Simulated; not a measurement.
# Ga2SbP3: from a guess to a relaxed structure, part 3 of 3

Aim: relax a trial structure of Ga2SbP3 and see where it ends.

DFT PBE, scalar-relativistic, plane waves, PAW.

### 5 Relaxation repeated from the relaxed cell

input.yaml reads:

```yaml
crystal:
  lattice:
    - [4.0218476874, 2.322014845, 2.6616116648]
    - [-4.0218476874, 2.322014845, 2.6616116648]
    - [0.0, -4.6440296899, 2.6616116648]
  atoms:
    - { symbol: Ga, position: [0.8356661537, 0.8356661537, 0.8356661537] }
    - { symbol: Ga, position: [0.1643338463, 0.1643338463, 0.1643338463] }
    - { symbol: Sb, position: [0.5, 0.5, 0.5] }
    - { symbol: P, position: [0.0, 0.5, 0.0] }
    - { symbol: P, position: [0.0, 0.0, 0.5] }
    - { symbol: P, position: [0.5, 0.0, 0.0] }
basis:
  ecutwfc: 420
kpoints:
  mp_grid: { grid: [6, 6, 6] }
hamiltonian:
  xc: pbe
scf:
  occupations: { method: gaussian, width: 0.1 }
output:
  forces: true
  stress: true
  eigenvalues: true
relax:
  adjacent_minimum: "off"
  f_tol: 0.01
  max_steps: 80
  cell: { stress_tol: 0.05 }
```

Run with:

```bash
$ dft run input.yaml --threads 1 --pin off --max-ram 2560MiB --backend cpu --events-out ev --progress --plain --runs-dir out
```

Output, shortened:

```text
Warning: RAYON_NUM_THREADS=1 ignored (pool sized by the plan → 1); use --threads N
[...]
Pseudopotentials: kind: paw
Pseudopotential: Ga, paw, valence charge 13, recommended cutoff 420 eV (normal), Ga.paw
Pseudopotential: Sb, paw, valence charge 15, recommended cutoff 420 eV (normal), Sb.paw
Pseudopotential: P, paw, valence charge 5, recommended cutoff 420 eV (normal), P.paw
Functional definition: PBE
[...]
Crystal: 6 atoms, lattice volume = 149.137 Å³
[...]
    - [-4.021847687405718, 2.322014844980032, 2.66161166478546]
    - [0.0, -4.644029689910064, 2.6616116648290804]
  atoms:
    - { symbol: Ga, position: [0.8356661537000001, 0.8356661537000001, 0.8356661537000001] }
    - { symbol: Ga, position: [0.16433384630000003, 0.16433384630000003, 0.16433384630000003] }
    - { symbol: Sb, position: [0.5, 0.5, 0.5000000000000001] }
    - { symbol: P, position: [0.0, 0.5, 0.0] }
    - { symbol: P, position: [2.7755575615628914e-17, 2.7755575615628914e-17, 0.5] }
    - { symbol: P, position: [0.5, 0.0, 0.0] }
```

Run time: 25 s. Hardware: 1 thread of Intel Xeon Platinum 8375C at 2.90GHz (Ice Lake), shared host; peak memory 0.53 GiB.

Relaxation path:

| step | energy from step 1 (eV/cell) | largest force component (eV/Å) | pressure (GPa) | volume (Å³) |
| --- | --- | --- | --- | --- |
| 1 | 0.0000 | 0.0004 | 0.01 | 149.14 |
| 2 | 0.0000 | 0.0004 | 0.01 | 149.14 |

Step 1 is the start. Step 2 repeats the geometry before it on a plane-wave basis chosen anew for that cell, so its energy need not be comparable with the rows above.

Lengths and angles in the start's conventional setting:

|  | before | after | change |
| --- | --- | --- | --- |
| a (Å) | 8.044 | 8.044 | 0.0 % |
| b (Å) | 8.044 | 8.044 | 0.0 % |
| c (Å) | 7.985 | 7.985 | 0.0 % |
| volume (Å³/atom) | 24.86 | 24.86 | 0.0 % |
| shortest distance (Å) | 2.322 | 2.322 | 0.0 % |
| space group (0.01 Å) | R-3m | R-3m | same |

The run keeps the 12 symmetry operations of the start, so it could not have lowered the symmetry.

### 6 Results

This closing draws on all 3 parts. Changes of volume or cell count from the first structure of part 1.

```
                              quantity                                                                       value
symmetry at the end (tolerance 0.05 Å)                                                  space group R-3m (No. 166)
                     conventional cell  a = 8.044 Å, b = 8.044 Å, c = 7.985 Å, α = 90.00°, β = 90.00°, γ = 120.00°
                                volume                                                               24.86 Å³/atom
     energy over the elements, black P                                                               +0.84 eV/atom
                       gap on the mesh                                                                none (metal)
```

What this shows: The space group R-3m (No. 166) is kept, and the volume per atom shrinks by 1.0 % from the first guess. With a positive formation energy it can't be a ground state. No finished test with a distortion of lower symmetry is shown, so the end may be a saddle point. Spin-orbit coupling is left out for Sb.
